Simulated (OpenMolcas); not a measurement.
# Rh²⁺ among point charges: CASSCF and CASPT2 levels and susceptibility, part 2 of 2

How does a field of 4 point charges split the states of Rh²⁺, and what χT follows?

OpenMolcas 26.06; ANO-RCC-VDZP, DKH2, active space 7 electrons in 5 orbitals (4d), orbitals: per spin and parity. Surroundings: 4 point charges of -2.5 e arranged as a tetrahedron (Td), 2.26 Å from the ion. Earlier steps stand in the parts before.

### 5 State interaction with spin-orbit coupling

Input file a.inp:

```
&RASSI
NrOfJobIphs=2 10 40
1 2 3 4 5 6 7 8 9 10
1 2 3 4 5 6 7 8 9 10 11 12 13 14 15 16 17 18 19 20 21 22 23 24 25 26 27
28 29 30 31 32 33 34 35 36 37 38 39 40
IphNames
JOB001
JOB002
EJob
SpinOrbit
DIPRint=1.0
SOCoupling=1000.0
Subsets=2
Property=9
'ANGMOM' 1 'ANGMOM' 2 'ANGMOM' 3 'MLTPL  1' 1 'MLTPL  1' 2 'MLTPL  1' 3
'AMFI' 1 'AMFI' 2 'AMFI' 3
SOProperty=3
'ANGMOM' 1 'ANGMOM' 2 'ANGMOM' 3
```

Standard output:

```text
SPIN-FREE ENERGIES:
  (Shifted by EMIN (a.u.) =      -4784.3375116697)

 SF State       Relative EMIN(au)   Rel lowest level(eV)    D:o, cm**(-1)      L_eff

     1             0.0000000000        0.0000000000              0.0000         3.0
     2             0.0110461084        0.3005799224           2424.3406         3.0
     3             0.0110461084        0.3005799224           2424.3406         3.0
     4             0.0110461084        0.3005799224           2424.3406         3.0
     5             0.0192504792        0.5238322253           4224.9918         2.9
     6             0.0192504792        0.5238322253           4224.9918         2.9
     7             0.0192504792        0.5238322253           4224.9918         2.9
    11             0.0715016185        1.9456581572          15692.7914         4.0
    12             0.0715016185        1.9456581572          15692.7914         4.0
    13             0.0716528387        1.9497730697          15725.9804         4.0
    14             0.0716528387        1.9497730697          15725.9804         4.0
    15             0.0716528387        1.9497730697          15725.9804         4.0
    10             0.0728562110        1.9825184970          15990.0900         1.0
     8             0.0728562110        1.9825184970          15990.0900         1.0
     9             0.0728562110        1.9825184970          15990.0900         1.0
    16             0.0735938040        2.0025894263          16151.9730         3.9
    17             0.0777645077        2.1160800540          17067.3367         3.9
    18             0.0777645077        2.1160800540          17067.3367         3.9
    19             0.0777645077        2.1160800540          17067.3367         3.9
    20             0.0912602503        2.4833179191          20029.3098         3.9
    21             0.0912602503        2.4833179191          20029.3098         3.9
    22             0.0912602503        2.4833179191          20029.3098         3.9
    23             0.0928067738        2.5254009693          20368.7325         4.6
    24             0.0928067738        2.5254009693          20368.7325         4.6
    25             0.0928067738        2.5254009693          20368.7325         4.6
    26             0.0969922006        2.6392922329          21287.3275         4.1
    27             0.0969922006        2.6392922329          21287.3275         4.1
    28             0.0995152585        2.7079481366          21841.0747         3.7
    29             0.0995152585        2.7079481366          21841.0747         3.7
    30             0.0995152585        2.7079481366          21841.0747         3.7
    31             0.1014463454        2.7604956874          22264.8993         4.4
    32             0.1014463454        2.7604956874          22264.8993         4.4
    33             0.1014463454        2.7604956874          22264.8993         4.4
    34             0.1071041696        2.9144529273          23506.6481         2.7
    35             0.1071041696        2.9144529273          23506.6481         2.7
    36             0.1071041696        2.9144529273          23506.6481         2.7
    37             0.1116658103        3.0385814942          24507.8125         3.2
    38             0.1116658103        3.0385814942          24507.8125         3.2
    39             0.1521686606        4.1407201975          33397.1607         2.9
    40             0.1552339008        4.2241296329          34069.9032         3.0
Eigenvalues of complex Hamiltonian:
   -----------------------------------
  (Shifted by EMIN (a.u.) =      -4784.3375116697)

 SO State       Relative EMIN(au)   Rel lowest level(eV)    D:o, cm**(-1)     J-value

     1            -0.0049614853        0.0000000000              0.0000         3.3
     2            -0.0049614853        0.0000000000              0.0000         3.3
     3            -0.0049614853        0.0000000000              0.0000         3.4
     4            -0.0049614853        0.0000000000              0.0000         3.5
     5             0.0039117273        0.2414524144           1947.4451         3.0
     6             0.0039117273        0.2414524144           1947.4451         3.9
     7             0.0039117273        0.2414524144           1947.4451         3.9
     8             0.0039117273        0.2414524144           1947.4451         3.1
     9             0.0061404075        0.3020978921           2436.5838         3.4
    10             0.0061404075        0.3020978921           2436.5838         3.4
    11             0.0116363187        0.4516492533           3642.7969         2.5
    12             0.0116363187        0.4516492533           3642.7969         2.7
    13             0.0116363187        0.4516492533           3642.7969         2.7
    14             0.0116363187        0.4516492533           3642.7969         2.5
    15             0.0120932834        0.4640838970           3743.0891         2.7
    16             0.0120932834        0.4640838970           3743.0891         2.7
    17             0.0136006027        0.5051001456           4073.9074         2.9
    18             0.0136006027        0.5051001456           4073.9074         2.9
    19             0.0193730638        0.6621768126           5340.8162         2.4
    20             0.0193730638        0.6621768126           5340.8162         2.4
    21             0.0193730638        0.6621768126           5340.8162         2.2
    22             0.0193730638        0.6621768126           5340.8162         2.2
    23             0.0235306601        0.7753107713           6253.3031         2.1
    24             0.0235306601        0.7753107713           6253.3031         2.1
    25             0.0260482182        0.8438170171           6805.8432         1.3
    26             0.0260482182        0.8438170171           6805.8432         1.3
    27             0.0260482182        0.8438170171           6805.8432         1.6
    28             0.0260482182        0.8438170171           6805.8432         1.6
    29             0.0654334495        1.9155437595          15449.9024         3.5
    30             0.0654334495        1.9155437595          15449.9024         3.5
    31             0.0664703871        1.9437602695          15677.4839         3.4
    32             0.0664703871        1.9437602700          15677.4839         3.3
    33             0.0664703871        1.9437602695          15677.4839         3.4
    34             0.0664703871        1.9437602700          15677.4839         3.3
    35             0.0683846765        1.9958507384          16097.6218         1.8
    36             0.0683846765        1.9958507383          16097.6218         1.6
    37             0.0683846765        1.9958507383          16097.6218         1.6
    38             0.0683846765        1.9958507384          16097.6218         1.8
    39             0.0690472861        2.0138812639          16243.0478         1.9
    40             0.0690472861        2.0138812639          16243.0478         1.9
    41             0.0690472861        2.0138812638          16243.0478         2.3
Weights of the five most important spin-orbit-free states for each spin-orbit state.

 SO State  Total energy (au)           Spin-free states, spin, and weights
 -------------------------------------------------------------------------------------------------------
    1        -0.004961       1 1.5  0.7605    4 1.5  0.0949    3 1.5  0.0822    2 1.5  0.0360   17 0.5  0.0064
    2        -0.004961       1 1.5  0.7605    4 1.5  0.0975    3 1.5  0.0955    2 1.5  0.0201   17 0.5  0.0069
    3        -0.004961       1 1.5  0.7605    2 1.5  0.1175    3 1.5  0.0573    4 1.5  0.0383   18 0.5  0.0052
    4        -0.004961       1 1.5  0.7605    2 1.5  0.1106    4 1.5  0.0535    3 1.5  0.0491   19 0.5  0.0062
    5         0.003912       4 1.5  0.2632    2 1.5  0.2433    3 1.5  0.2278    5 1.5  0.1032    7 1.5  0.0733
    6         0.003912       3 1.5  0.2630    2 1.5  0.2487    4 1.5  0.2226    6 1.5  0.0945    7 1.5  0.0904
    7         0.003912       4 1.5  0.2546    3 1.5  0.2436    2 1.5  0.2361    6 1.5  0.0950    7 1.5  0.0878
    8         0.003912       2 1.5  0.2509    3 1.5  0.2447    4 1.5  0.2387    5 1.5  0.1014    7 1.5  0.0745
    9         0.006140       2 1.5  0.2009    4 1.5  0.2009    3 1.5  0.2009    7 1.5  0.1262    6 1.5  0.1262
   10         0.006140       2 1.5  0.2009    4 1.5  0.2009    3 1.5  0.2009    6 1.5  0.1262    7 1.5  0.1262
   11         0.011636       3 1.5  0.2954    1 1.5  0.2031    2 1.5  0.1297    7 1.5  0.1276    6 1.5  0.0907
   12         0.011636       4 1.5  0.2846    1 1.5  0.2031    2 1.5  0.1503    5 1.5  0.1221    6 1.5  0.1148
```

Time for these steps: 12 s (1 thread of Arm Neoverse V1, shared host).

States without spin-orbit coupling:

| state | degeneracy | E (cm-1) | free-ion L (%) |
| --- | --- | --- | --- |
| 4A2 | 1 | 0 | F (100) |
| 4T2 | 3 | 2424 | F (100) |
| 4T1 | 3 | 4225 | F (99) |
| 2E | 2 | 15693 | G (87) |
| 2T1 | 3 | 15726 | G (84) |
| 4T1 | 3 | 15990 | P (99) |
| 2A1 | 1 | 16152 | G (100) |
| 2T2 | 3 | 17067 | G (97) |
| 2T1 | 3 | 20029 | H (57) |
| 2T2 | 3 | 20369 | H (84) |
| 2E | 2 | 21287 | H (65) |
| 2T1 | 3 | 21841 | H (53) |
| 2T1 | 3 | 22265 | H (79) |
| 2T2 | 3 | 23507 | D (81) |
| 2E | 2 | 24508 | D (62) |
| 2A2 | 1 | 33397 | F (100) |
| 2T2 | 3 | 34070 | F (99) |
| 2T1 | 3 | 34539 | F (99) |
| 2E | 2 | 52246 | D (100) |
| 2T2 | 3 | 52655 | D (99) |

With spin-orbit coupling:

```
E (cm-1)  Degeneracy  Label  2S+1               g
     0.0           4     Γ8     4                
    1947           4     Γ8     4                
    2437           2     Γ6     4  2.40 2.40 2.40
    3643           4     Γ8     4                
    3743           2     Γ7     4  3.86 3.86 3.86
    4074           2     Γ6     4  0.43 0.43 0.43
    5341           4     Γ8     4                
    6253           2     Γ7     4  1.88 1.88 1.88
    6806           4     Γ8     4                
   15450           2     Γ6     2  3.48 3.48 3.48
   15677           4     Γ8     2                
   16098           4     Γ8     4                
   16243           4     Γ8     4                
   16256           2     Γ7     4  2.63 2.63 2.63
   17222           4     Γ8     2                
   17587           2     Γ6     4  2.10 2.10 2.10
   17889           4     Γ8     2                
   18208           2     Γ6     2  1.06 1.06 1.06
   18974           2     Γ7     2  2.37 2.37 2.37
   20665           4     Γ8     2                
   20849           2     Γ7     2  3.65 3.65 3.65
   21468           4     Γ8     2                
   22113           2     Γ6     2  2.25 2.25 2.25
   22191           4     Γ8     2
```

Principal g values are given for doublets only; a zero marks a field direction without first-order Zeeman splitting.

Powder χT (cm³ K/mol): 3.72 at 2 K, 3.72 at 5 K, 3.73 at 10 K, 3.74 at 20 K, 3.76 at 50 K, 3.80 at 100 K, 3.84 at 150 K, 3.88 at 200 K, 3.93 at 250 K, 3.97 at 300 K.

A ligand-field fit to the states below 45000 cm-1 gives 10Dq = -2304 cm-1, B = 866 cm-1 and C = 3492 cm-1 (C/B = 4.03), with a deviation of 91 cm-1.

Orbitals of the lowest block (energies include the constant potential of the surroundings):

| shell | space | energy (hartree) | mean occupation | ⟨r²⟩ (bohr²) |
| --- | --- | --- | --- | --- |
| 1s | inactive | -855.9108 | 2.000 | 0.00140 |
| 2s | inactive | -125.8011 | 2.000 | 0.0236 |
| 2p | inactive | -112.4093 | 6.000 | 0.0187 |
| 3s | inactive | -22.5250 | 2.000 | 0.173 |
| 3p | inactive | -17.9943 | 6.000 | 0.175 |
| 3d | inactive | -10.7310 | 10.000 | 0.163 |
| 4s | inactive | -2.1915 | 2.000 | 1.10 |
| 4p | inactive | -0.8101 | 6.000 | 1.34 |
| 4d | RAS2 |  | 7.000 | 2.69 |

### 6 CASPT2: IPEA 0.25, imaginary shift 0.1 (closed shells correlated: 4s 4p)

Input file a.inp:

```
>>> COPY JOB001 $Project.JobIph
&CASPT2
Multistate=10 1 2 3 4 5 6 7 8 9 10
NoMult
Frozen=14
IPEA=0.25
Imaginary=0.1
MaxIter=60
WThr=0.0 0.3 0.05
PrWF=0.5
NoMix
>>> COPY JOB002 $Project.JobIph
&CASPT2
Multistate=40 1 2 3 4 5 6 7 8 9 10 11 12 13 14 15 16 17 18 19 20 21 22
23 24 25 26 27 28 29 30 31 32 33 34 35 36 37 38 39 40
NoMult
Frozen=14
IPEA=0.25
Imaginary=0.1
MaxIter=60
WThr=0.0 0.3 0.05
PrWF=0.5
NoMix
```

Standard output:

```text
Orbital specifications:
      -----------------------

      Symmetry species                           1
                                                 a
      Frozen orbitals                           14
      Inactive orbitals                          4
      Active orbitals                            5
      Secondary orbitals                        20
      Deleted orbitals                           0
      Number of basis functions                 43
Type of calculation                        SS-CASPT2
      Fock operator                              state-specific
      IPEA shift                                 0.25
      Real shift                                 0.00
      Imaginary shift                            0.10
      The input orbitals will be transformed to quasi-canonical
Reference energy:       -4784.3375116697
      E2 (Non-variational):      -0.3279380522
      Shift correction:          -0.0001964352
      E2 (Variational):          -0.3281344874
      Total energy:           -4784.6656461571
      Residual norm:              0.0000005544
      Reference weight:           0.93155
      Contributions to the CASPT2 correlation energy
      Active & Virtual Only:         -0.1349032098
      One Inactive Excited:          -0.1373019357
      Two Inactive Excited:          -0.0557329067
Reference energy:       -4784.3264655613
      E2 (Non-variational):      -0.3307058525
      Shift correction:          -0.0002131898
      E2 (Variational):          -0.3309190423
      Total energy:           -4784.6573846036
      Residual norm:              0.0000005237
      Reference weight:           0.92980
      Contributions to the CASPT2 correlation energy
      Active & Virtual Only:         -0.1368343817
      One Inactive Excited:          -0.1378663356
      Two Inactive Excited:          -0.0560051353
::    CASPT2 Root  1     Total energy:  -4784.66564616
::    CASPT2 Root  2     Total energy:  -4784.65738460
::    CASPT2 Root  3     Total energy:  -4784.65721930
::    CASPT2 Root  4     Total energy:  -4784.65523545
::    CASPT2 Root  5     Total energy:  -4784.64884252
::    CASPT2 Root  6     Total energy:  -4784.64891818
::    CASPT2 Root  7     Total energy:  -4784.64886231
::    CASPT2 Root  8     Total energy:  -4784.60505803
::    CASPT2 Root  9     Total energy:  -4784.60465498
::    CASPT2 Root 10     Total energy:  -4784.60460880
Orbital specifications:
      -----------------------

      Symmetry species                           1
                                                 a
      Frozen orbitals                           14
      Inactive orbitals                          4
      Active orbitals                            5
      Secondary orbitals                        20
      Deleted orbitals                           0
      Number of basis functions                 43
Type of calculation                        SS-CASPT2
      Fock operator                              state-specific
      IPEA shift                                 0.25
      Real shift                                 0.00
      Imaginary shift                            0.10
      The input orbitals will be transformed to quasi-canonical
Reference energy:       -4784.2660100513
      E2 (Non-variational):      -0.3361796392
      Shift correction:          -0.0002267598
      E2 (Variational):          -0.3364063990
      Total energy:           -4784.6024164503
      Residual norm:              0.0000002379
      Reference weight:           0.92821
      Contributions to the CASPT2 correlation energy
      Active & Virtual Only:         -0.1389533881
      One Inactive Excited:          -0.1402438172
      Two Inactive Excited:          -0.0569824338
Reference energy:       -4784.2660100513
      E2 (Non-variational):      -0.3358116451
      Shift correction:          -0.0002209907
      E2 (Variational):          -0.3360326358
      Total energy:           -4784.6020426871
      Residual norm:              0.0000002377
      Reference weight:           0.92848
      Contributions to the CASPT2 correlation energy
      Active & Virtual Only:         -0.1388621213
      One Inactive Excited:          -0.1399652241
      Two Inactive Excited:          -0.0569842998
::    CASPT2 Root  1     Total energy:  -4784.60241645
::    CASPT2 Root  2     Total energy:  -4784.60204269
::    CASPT2 Root  3     Total energy:  -4784.60204400
::    CASPT2 Root  4     Total energy:  -4784.60204250
::    CASPT2 Root  5     Total energy:  -4784.60199270
::    CASPT2 Root  6     Total energy:  -4784.60117719
::    CASPT2 Root  7     Total energy:  -4784.59711899
::    CASPT2 Root  8     Total energy:  -4784.59708273
::    CASPT2 Root  9     Total energy:  -4784.59705273
::    CASPT2 Root 10     Total energy:  -4784.58589665
::    CASPT2 Root 11     Total energy:  -4784.58589715
::    CASPT2 Root 12     Total energy:  -4784.58524260
::    CASPT2 Root 13     Total energy:  -4784.58236515
::    CASPT2 Root 14     Total energy:  -4784.58238794
::    CASPT2 Root 15     Total energy:  -4784.58231234
::    CASPT2 Root 16     Total energy:  -4784.57965975
::    CASPT2 Root 17     Total energy:  -4784.57897110
::    CASPT2 Root 18     Total energy:  -4784.57837251
::    CASPT2 Root 19     Total energy:  -4784.57833553
::    CASPT2 Root 20     Total energy:  -4784.57877101
::    CASPT2 Root 21     Total energy:  -4784.57375037
::    CASPT2 Root 22     Total energy:  -4784.57359577
::    CASPT2 Root 23     Total energy:  -4784.57366674
::    CASPT2 Root 24     Total energy:  -4784.57127452
::    CASPT2 Root 25     Total energy:  -4784.57159260
::    CASPT2 Root 26     Total energy:  -4784.57142763
::    CASPT2 Root 27     Total energy:  -4784.56272641
::    CASPT2 Root 28     Total energy:  -4784.56259619
::    CASPT2 Root 29     Total energy:  -4784.53352905
::    CASPT2 Root 30     Total energy:  -4784.53082242
```

This run took 5.1 s in all on 1 thread of Arm Neoverse V1, shared host.

SS-CASPT2: lowest energy less the reference's lowest, -0.3281 hartree; reference weights 0.922 to 0.932.

Spin-free states, with their symmetry labels:

| state | degeneracy | E (cm-1) | free-ion L (%) |
| --- | --- | --- | --- |
| 4A2 | 1 | 0 | F (100) |
| 4T2 | 3 | 1983 | F (100) |
| 4T1 | 3 | 3681 | F (99) |
| 4T1 | 3 | 13360 | P (99) |
| 2E | 2 | 13918 | G (87) |
| 2T1 | 3 | 13963 | G (84) |
| 2A1 | 1 | 14149 | G (100) |
| 2T2 | 3 | 15047 | G (97) |
| 2T1 | 3 | 17551 | H (57) |
| 2T2 | 3 | 18280 | H (84) |
| 2E | 2 | 18947 | H (65) |
| 2T1 | 3 | 19128 | H (53) |
| 2T1 | 3 | 20186 | H (79) |
| 2T2 | 3 | 20678 | D (81) |
| 2E | 2 | 22603 | D (62) |
| 2A2 | 1 | 28996 | F (100) |
| 2T2 | 3 | 29566 | F (99) |
| 2T1 | 3 | 30082 | F (99) |
| 2E | 2 | 45386 | D (100) |
| 2T2 | 3 | 45994 | D (99) |

With spin-orbit coupling:

```csv
E (cm-1),Degeneracy,Label,2S+1,g
0,4,Γ8,4,
1590,4,Γ8,4,
2060,2,Γ6,4,2.68 2.68 2.68
3390,4,Γ8,4,
3420,2,Γ7,4,3.87 3.87 3.87
3690,2,Γ6,4,0.71 0.71 0.71
4960,4,Γ8,4,
5820,2,Γ7,4,1.89 1.89 1.89
6390,4,Γ8,4,
13640,4,Γ8,4,
13700,4,Γ8,4,
13740,2,Γ6,2,3.61 3.61 3.61
13760,2,Γ7,4,2.64 2.64 2.64
14140,4,Γ8,2,
15160,2,Γ6,4,2.49 2.49 2.49
15350,4,Γ8,2,
16140,4,Γ8,2,
16370,2,Γ6,2,1.58 1.58 1.58
17080,2,Γ7,2,2.36 2.36 2.36
18370,4,Γ8,2,
18900,2,Γ7,2,3.66 3.66 3.66
19350,4,Γ8,2,
19810,2,Γ6,2,2.12 2.12 2.12
19890,4,Γ8,2,
```

Powder χT (cm³ K/mol): 3.85 at 2 K, 3.86 at 5 K, 3.86 at 10 K, 3.87 at 20 K, 3.90 at 50 K, 3.95 at 100 K, 4.00 at 150 K, 4.05 at 200 K, 4.10 at 250 K, 4.15 at 300 K.

### 7 The methods side by side

A. CASSCF
B. SS-CASPT2, IPEA 0.25, imaginary shift 0.1 (closed shells correlated: 4s 4p)

| method | ground state | first state of that spin (cm-1) | first gap with spin-orbit (cm-1) | χT at 300 K |
| --- | --- | --- | --- | --- |
| A | 4A2 | 4T2 2424 | 1947.4 | 3.97 |
| B | 4A2 | 4T2 1983 | 1591.1 | 4.15 |

### 8 Outcome

The summary covers parts 1 to 2.

```
                                            quantity                                                                        value
                                              method  SS-CASPT2, IPEA 0.25, imaginary shift 0.1 (closed shells correlated: 4s 4p)
                              spin-free ground state                                              4A2, 1-fold in its orbital part
first state of the same spin within the active space                                                             4T2 at 1980 cm⁻¹
                                        lowest level                                                                    4-fold Γ8
                                          next level                                                                  1591.1 cm⁻¹
                                         χT at 300 K                                                               4.15 cm³ K/mol
                           effective moment at 300 K                                                                      5.76 μB
```

Cost by method:

| method | time of its own steps | time with the reference |
| --- | --- | --- |
| A. CASSCF | 12 s | 12 s |
| B. SS-CASPT2, IPEA 0.25, imaginary shift 0.1, +4s 4p | 5.1 s | 17 s |

Times are of one thread on a shared host.

**Reading.** The spin-free ground state (4A2) comes to 100 % from free-ion F terms and keeps the highest spin of the shell. χT at 300 K is 4.15, against 1.88 cm³ K/mol for the spin alone, so orbital moment adds to it. CASPT2 does not keep the components of a term degenerate, and the means are used. The field of point charges can differ much from that of real complexes. Point charges carry no covalency, so the field is a model and not that of real ligands.
